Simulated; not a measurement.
# H₂BrO (doublet): wB97M-V, B2PLYP over a scan of the distance Br1–H2 along a hydrogen transfer, cc-pVDZ, part 2 of 2

Gaussian basis; cc-pVDZ, all electrons in the functionals, frozen cores in the correlation of double hybrids and RPA. Earlier steps stand in the parts before.

### 12 B2PLYP, 1.421 Å

File in.yaml:

```yaml
crystal:
  periodic: [false, false, false]
  atoms:
    - {symbol: Br, position_ang: [-1.807615, 0.234988, 0.000000]}
    - {symbol: H, position_ang: [-0.387015, 0.234988, 0.000000]}
    - {symbol: O, position_ang: [0.971385, 0.234988, 0.000000]}
    - {symbol: H, position_ang: [1.223244, -0.704963, 0.000000]}
basis:
  gaussian: {orbitals: cc-pVDZ}
magnetization: {spin_polarized: true, initial_magnetization: 1}
hamiltonian: {xc: {name: B2PLYP}}
correlation: {electrons: outside_noble_gas}
```

The run is started by

```bash
> dft run in.yaml --threads 1 --pin off --events-out ev --progress --plain --max-ram 2393MiB
```

Log (excerpt; [...] marks lines left out):

```text
Functional definition: B2PLYP
  name "B2PLYP"
  cite "Grimme, J. Chem. Phys. 124, 034108 (2006) doi:10.1063/1.2148954"
  cite "Becke, Phys. Rev. A 38, 3098 (1988) doi:10.1103/PhysRevA.38.3098"
  cite "Lee, Yang & Parr, Phys. Rev. B 37, 785 (1988) doi:10.1103/PhysRevB.37.785"
[...]
533 factors; integrals over basis functions are off by at most 1.5e-3 eV
[...]
mean field -72106.49564364 eV, -2649.8648393658 hartree, gradient 2.1e-6 eV, S^2 0.762157; 5 other end points of the search recorded, 0 dependent functions left out
15 core orbitals not correlated: weight in the atoms' cores, before any rotation towards them, 1.000 or more for the frozen orbitals, at most 0.000 for the correlated occupied ones
reference -72106.49573987 eV, -2649.8648429020 hartree; 8, 7 occupied and 28, 29 virtual orbitals, 533 factors
second order -9.65656328 eV of doubles, -0.00000000 eV of singles
Total energy: -72109.10301196 eV, -2649.9606583838 hartree
```

It took 11 s on 1 thread of AMD EPYC 7R43, shared host.

From the report: ⟨S²⟩ of the determinant 0.762 (pure doublet: 0.75).

### 13 B2PLYP, 1.473 Å

File in.yaml:

```yaml
crystal:
  periodic: [false, false, false]
  atoms:
    - {symbol: Br, position_ang: [-1.820715, 0.234988, 0.000000]}
    - {symbol: H, position_ang: [-0.347715, 0.234988, 0.000000]}
    - {symbol: O, position_ang: [0.958285, 0.234988, 0.000000]}
    - {symbol: H, position_ang: [1.210144, -0.704963, 0.000000]}
basis:
  gaussian: {orbitals: cc-pVDZ}
magnetization: {spin_polarized: true, initial_magnetization: 1}
hamiltonian: {xc: {name: B2PLYP}}
correlation: {electrons: outside_noble_gas}
```

The command is unchanged.

Log (excerpt; [...] marks lines left out):

```text
Functional definition: B2PLYP
  name "B2PLYP"
  cite "Grimme, J. Chem. Phys. 124, 034108 (2006) doi:10.1063/1.2148954"
  cite "Becke, Phys. Rev. A 38, 3098 (1988) doi:10.1103/PhysRevA.38.3098"
  cite "Lee, Yang & Parr, Phys. Rev. B 37, 785 (1988) doi:10.1103/PhysRevB.37.785"
[...]
531 factors; integrals over basis functions are off by at most 1.5e-3 eV
[...]
mean field -72106.54627777 eV, -2649.8667001354 hartree, gradient 2.8e-6 eV, S^2 0.766543; 5 other end points of the search recorded, 0 dependent functions left out
15 core orbitals not correlated: weight in the atoms' cores, before any rotation towards them, 1.000 or more for the frozen orbitals, at most 0.000 for the correlated occupied ones
reference -72106.54637395 eV, -2649.8667036702 hartree; 8, 7 occupied and 28, 29 virtual orbitals, 531 factors
second order -9.82024507 eV of doubles, -0.00000000 eV of singles
Total energy: -72109.19784012 eV, -2649.9641432547 hartree
```

Run time: 8 s. Hardware: 1 thread of AMD EPYC 7R43, shared host.

From the report: ⟨S²⟩ of the determinant 0.767 (pure doublet: 0.75).

From 1.421 Å: -2.2 kcal/mol.

### 14 B2PLYP, 1.526 Å

File in.yaml:

```yaml
crystal:
  periodic: [false, false, false]
  atoms:
    - {symbol: Br, position_ang: [-1.833965, 0.234988, 0.000000]}
    - {symbol: H, position_ang: [-0.307965, 0.234988, 0.000000]}
    - {symbol: O, position_ang: [0.945035, 0.234988, 0.000000]}
    - {symbol: H, position_ang: [1.196894, -0.704963, 0.000000]}
basis:
  gaussian: {orbitals: cc-pVDZ}
magnetization: {spin_polarized: true, initial_magnetization: 1}
hamiltonian: {xc: {name: B2PLYP}}
correlation: {electrons: outside_noble_gas}
```

The command is unchanged.

Log (excerpt; [...] marks lines left out):

```text
Functional definition: B2PLYP
  name "B2PLYP"
  cite "Grimme, J. Chem. Phys. 124, 034108 (2006) doi:10.1063/1.2148954"
  cite "Becke, Phys. Rev. A 38, 3098 (1988) doi:10.1103/PhysRevA.38.3098"
  cite "Lee, Yang & Parr, Phys. Rev. B 37, 785 (1988) doi:10.1103/PhysRevB.37.785"
[...]
532 factors; integrals over basis functions are off by at most 1.6e-3 eV
[...]
mean field -72106.59531412 eV, -2649.8685021882 hartree, gradient 5.0e-6 eV, S^2 0.770902; 8 other end points of the search recorded, 0 dependent functions left out
15 core orbitals not correlated: weight in the atoms' cores, before any rotation towards them, 1.000 or more for the frozen orbitals, at most 0.000 for the correlated occupied ones
reference -72106.59541028 eV, -2649.8685057219 hartree; 8, 7 occupied and 28, 29 virtual orbitals, 532 factors
second order -9.99443217 eV of doubles, -0.00000000 eV of singles
Total energy: -72109.29390696 eV, -2649.9676736459 hartree
```

It took 8.5 s on 1 thread of AMD EPYC 7R43, shared host.

From the report: ⟨S²⟩ of the determinant 0.771 (pure doublet: 0.75).

From 1.421 Å: -4.4 kcal/mol.

### 15 B2PLYP, 1.578 Å

File in.yaml:

```yaml
crystal:
  periodic: [false, false, false]
  atoms:
    - {symbol: Br, position_ang: [-1.846965, 0.234988, 0.000000]}
    - {symbol: H, position_ang: [-0.268965, 0.234988, 0.000000]}
    - {symbol: O, position_ang: [0.932035, 0.234988, 0.000000]}
    - {symbol: H, position_ang: [1.183894, -0.704963, 0.000000]}
basis:
  gaussian: {orbitals: cc-pVDZ}
magnetization: {spin_polarized: true, initial_magnetization: 1}
hamiltonian: {xc: {name: B2PLYP}}
correlation: {electrons: outside_noble_gas}
```

The command is unchanged.

Log (excerpt; [...] marks lines left out):

```text
Functional definition: B2PLYP
  name "B2PLYP"
  cite "Grimme, J. Chem. Phys. 124, 034108 (2006) doi:10.1063/1.2148954"
  cite "Becke, Phys. Rev. A 38, 3098 (1988) doi:10.1103/PhysRevA.38.3098"
  cite "Lee, Yang & Parr, Phys. Rev. B 37, 785 (1988) doi:10.1103/PhysRevB.37.785"
[...]
533 factors; integrals over basis functions are off by at most 1.4e-3 eV
[...]
mean field -72106.66724221 eV, -2649.8711454967 hartree, gradient 2.3e-6 eV, S^2 0.773074; 10 other end points of the search recorded, 0 dependent functions left out
15 core orbitals not correlated: weight in the atoms' cores, before any rotation towards them, 1.000 or more for the frozen orbitals, at most 0.000 for the correlated occupied ones
reference -72106.66733836 eV, -2649.8711490302 hartree; 8, 7 occupied and 28, 29 virtual orbitals, 533 factors
second order -10.14845600 eV of doubles, -0.00000000 eV of singles
Total energy: -72109.40742148 eV, -2649.9718452276 hartree
```

It took 9.5 s on 1 thread of AMD EPYC 7R43, shared host.

From the report: ⟨S²⟩ of the determinant 0.773 (pure doublet: 0.75).

From 1.421 Å: -7.0 kcal/mol.

### 16 B2PLYP, 1.631 Å

File in.yaml:

```yaml
crystal:
  periodic: [false, false, false]
  atoms:
    - {symbol: Br, position_ang: [-1.860215, 0.234988, 0.000000]}
    - {symbol: H, position_ang: [-0.229215, 0.234988, 0.000000]}
    - {symbol: O, position_ang: [0.918785, 0.234988, 0.000000]}
    - {symbol: H, position_ang: [1.170644, -0.704963, 0.000000]}
basis:
  gaussian: {orbitals: cc-pVDZ}
magnetization: {spin_polarized: true, initial_magnetization: 1}
hamiltonian: {xc: {name: B2PLYP}}
correlation: {electrons: outside_noble_gas}
```

Same command.

Log (excerpt; [...] marks lines left out):

```text
Functional definition: B2PLYP
  name "B2PLYP"
  cite "Grimme, J. Chem. Phys. 124, 034108 (2006) doi:10.1063/1.2148954"
  cite "Becke, Phys. Rev. A 38, 3098 (1988) doi:10.1103/PhysRevA.38.3098"
  cite "Lee, Yang & Parr, Phys. Rev. B 37, 785 (1988) doi:10.1103/PhysRevB.37.785"
[...]
533 factors; integrals over basis functions are off by at most 1.4e-3 eV
[...]
mean field -72106.77929252 eV, -2649.8752632697 hartree, gradient 2.0e-6 eV, S^2 0.771448; 10 other end points of the search recorded, 0 dependent functions left out
15 core orbitals not correlated: weight in the atoms' cores, before any rotation towards them, 1.000 or more for the frozen orbitals, at most 0.000 for the correlated occupied ones
reference -72106.77938872 eV, -2649.8752668050 hartree; 8, 7 occupied and 28, 29 virtual orbitals, 533 factors
second order -10.25058899 eV of doubles, -0.00000000 eV of singles
Total energy: -72109.54704775 eV, -2649.9769763983 hartree
```

Run time: 11 s. Hardware: 1 thread of AMD EPYC 7R43, shared host.

From the report: ⟨S²⟩ of the determinant 0.771 (pure doublet: 0.75).

From 1.421 Å: -10.2 kcal/mol.

### 17 B2PLYP, 1.684 Å

File in.yaml:

```yaml
crystal:
  periodic: [false, false, false]
  atoms:
    - {symbol: Br, position_ang: [-1.873465, 0.234988, 0.000000]}
    - {symbol: H, position_ang: [-0.189465, 0.234988, 0.000000]}
    - {symbol: O, position_ang: [0.905535, 0.234988, 0.000000]}
    - {symbol: H, position_ang: [1.157394, -0.704963, 0.000000]}
basis:
  gaussian: {orbitals: cc-pVDZ}
magnetization: {spin_polarized: true, initial_magnetization: 1}
hamiltonian: {xc: {name: B2PLYP}}
correlation: {electrons: outside_noble_gas}
```

The command is unchanged.

Log (excerpt; [...] marks lines left out):

```text
Functional definition: B2PLYP
  name "B2PLYP"
  cite "Grimme, J. Chem. Phys. 124, 034108 (2006) doi:10.1063/1.2148954"
  cite "Becke, Phys. Rev. A 38, 3098 (1988) doi:10.1103/PhysRevA.38.3098"
  cite "Lee, Yang & Parr, Phys. Rev. B 37, 785 (1988) doi:10.1103/PhysRevB.37.785"
[...]
533 factors; integrals over basis functions are off by at most 1.4e-3 eV
[...]
mean field -72106.92549278 eV, -2649.8806360300 hartree, gradient 1.5e-6 eV, S^2 0.766711; 9 other end points of the search recorded, 0 dependent functions left out
15 core orbitals not correlated: weight in the atoms' cores, before any rotation towards them, 1.000 or more for the frozen orbitals, at most 0.000 for the correlated occupied ones
reference -72106.92558908 eV, -2649.8806395690 hartree; 8, 7 occupied and 28, 29 virtual orbitals, 533 factors
second order -10.26817536 eV of doubles, -0.00000000 eV of singles
Total energy: -72109.69799643 eV, -2649.9825236598 hartree
```

Wall time 8.5 s (1 thread of AMD EPYC 7R43, shared host).

From the report: ⟨S²⟩ of the determinant 0.767 (pure doublet: 0.75).

From 1.421 Å: -13.7 kcal/mol.

### 18 B2PLYP, 1.736 Å

File in.yaml:

```yaml
crystal:
  periodic: [false, false, false]
  atoms:
    - {symbol: Br, position_ang: [-1.886465, 0.234988, 0.000000]}
    - {symbol: H, position_ang: [-0.150465, 0.234988, 0.000000]}
    - {symbol: O, position_ang: [0.892535, 0.234988, 0.000000]}
    - {symbol: H, position_ang: [1.144394, -0.704963, 0.000000]}
basis:
  gaussian: {orbitals: cc-pVDZ}
magnetization: {spin_polarized: true, initial_magnetization: 1}
hamiltonian: {xc: {name: B2PLYP}}
correlation: {electrons: outside_noble_gas}
```

Same command.

Log (excerpt; [...] marks lines left out):

```text
Functional definition: B2PLYP
  name "B2PLYP"
  cite "Grimme, J. Chem. Phys. 124, 034108 (2006) doi:10.1063/1.2148954"
  cite "Becke, Phys. Rev. A 38, 3098 (1988) doi:10.1103/PhysRevA.38.3098"
  cite "Lee, Yang & Parr, Phys. Rev. B 37, 785 (1988) doi:10.1103/PhysRevB.37.785"
[...]
531 factors; integrals over basis functions are off by at most 1.4e-3 eV
[...]
mean field -72107.07623650 eV, -2649.8861757598 hartree, gradient 3.1e-6 eV, S^2 0.761591; 6 other end points of the search recorded, 0 dependent functions left out
15 core orbitals not correlated: weight in the atoms' cores, before any rotation towards them, 1.000 or more for the frozen orbitals, at most 0.000 for the correlated occupied ones
reference -72107.07633292 eV, -2649.8861793031 hartree; 8, 7 occupied and 28, 29 virtual orbitals, 531 factors
second order -10.20633359 eV of doubles, -0.00000000 eV of singles
Total energy: -72109.83204299 eV, -2649.9874497802 hartree
```

Wall time 8.5 s (1 thread of AMD EPYC 7R43, shared host).

From the report: ⟨S²⟩ of the determinant 0.762 (pure doublet: 0.75).

From 1.421 Å: -16.8 kcal/mol.

### 19 B2PLYP, 1.789 Å

File in.yaml:

```yaml
crystal:
  periodic: [false, false, false]
  atoms:
    - {symbol: Br, position_ang: [-1.899715, 0.234988, 0.000000]}
    - {symbol: H, position_ang: [-0.110715, 0.234988, 0.000000]}
    - {symbol: O, position_ang: [0.879285, 0.234988, 0.000000]}
    - {symbol: H, position_ang: [1.131144, -0.704963, 0.000000]}
basis:
  gaussian: {orbitals: cc-pVDZ}
magnetization: {spin_polarized: true, initial_magnetization: 1}
hamiltonian: {xc: {name: B2PLYP}}
correlation: {electrons: outside_noble_gas}
```

Launched as before.

Log (excerpt; [...] marks lines left out):

```text
Functional definition: B2PLYP
  name "B2PLYP"
  cite "Grimme, J. Chem. Phys. 124, 034108 (2006) doi:10.1063/1.2148954"
  cite "Becke, Phys. Rev. A 38, 3098 (1988) doi:10.1103/PhysRevA.38.3098"
  cite "Lee, Yang & Parr, Phys. Rev. B 37, 785 (1988) doi:10.1103/PhysRevB.37.785"
[...]
531 factors; integrals over basis functions are off by at most 1.4e-3 eV
[...]
mean field -72107.19405806 eV, -2649.8905056222 hartree, gradient 1.5e-6 eV, S^2 0.757688; 6 other end points of the search recorded, 0 dependent functions left out
15 core orbitals not correlated: weight in the atoms' cores, before any rotation towards them, 1.000 or more for the frozen orbitals, at most 0.000 for the correlated occupied ones
reference -72107.19415457 eV, -2649.8905091689 hartree; 8, 7 occupied and 28, 29 virtual orbitals, 531 factors
second order -10.09216557 eV of doubles, -0.00000000 eV of singles
Total energy: -72109.91903928 eV, -2649.9906468347 hartree
```

Run time: 9 s. Hardware: 1 thread of AMD EPYC 7R43, shared host.

From the report: ⟨S²⟩ of the determinant 0.758 (pure doublet: 0.75).

From 1.421 Å: -18.8 kcal/mol.

### 20 Against the wave-function levels

The yardstick is UCCSDT(Q), where the cluster series has nearly closed. It comes from earlier runs at the same points. Energies in kcal/mol, counted from 1.421 Å; blanks weren't run or aren't comparable.

```tsv
level	1.321 Å	1.421 Å	1.473 Å	1.526 Å	1.578 Å	1.631 Å	1.684 Å	1.736 Å	1.789 Å
UCCSDT(Q)	5.6	0.0	-1.7	-3.4	-5.8	-9.1	-13.0	-16.7	-19.3
wB97M-V	6.6	0.0	-2.2	-4.4	-7.0	-10.3	-13.9	-17.1	-19.3
B2PLYP	6.6	0.0	-2.2	-4.4	-7.0	-10.2	-13.7	-16.8	-18.8
```

Largest miss and mean time a point (UCCSDT(Q) took 49 s a point; shared hosts):

```tsv
level	largest miss (kcal/mol)	where	time a point
wB97M-V	-1.2	1.578 Å	22 s
B2PLYP	-1.2	1.578 Å	9.3 s
```

### 21 Summary of results

What follows sums up all 2 parts.

| quantity | value |
| --- | --- |
| span of the UCCSDT(Q) curve | 24.9 kcal/mol |
| largest miss, wB97M-V | -1.2 kcal/mol (1.578 Å) |
| largest miss, B2PLYP | -1.2 kcal/mol (1.578 Å) |

In words: All of them stay within 1.2 kcal/mol of the yardstick, too close to rank. Functionals and the yardstick converge differently with the basis, so part of each miss in cc-pVDZ is the basis.
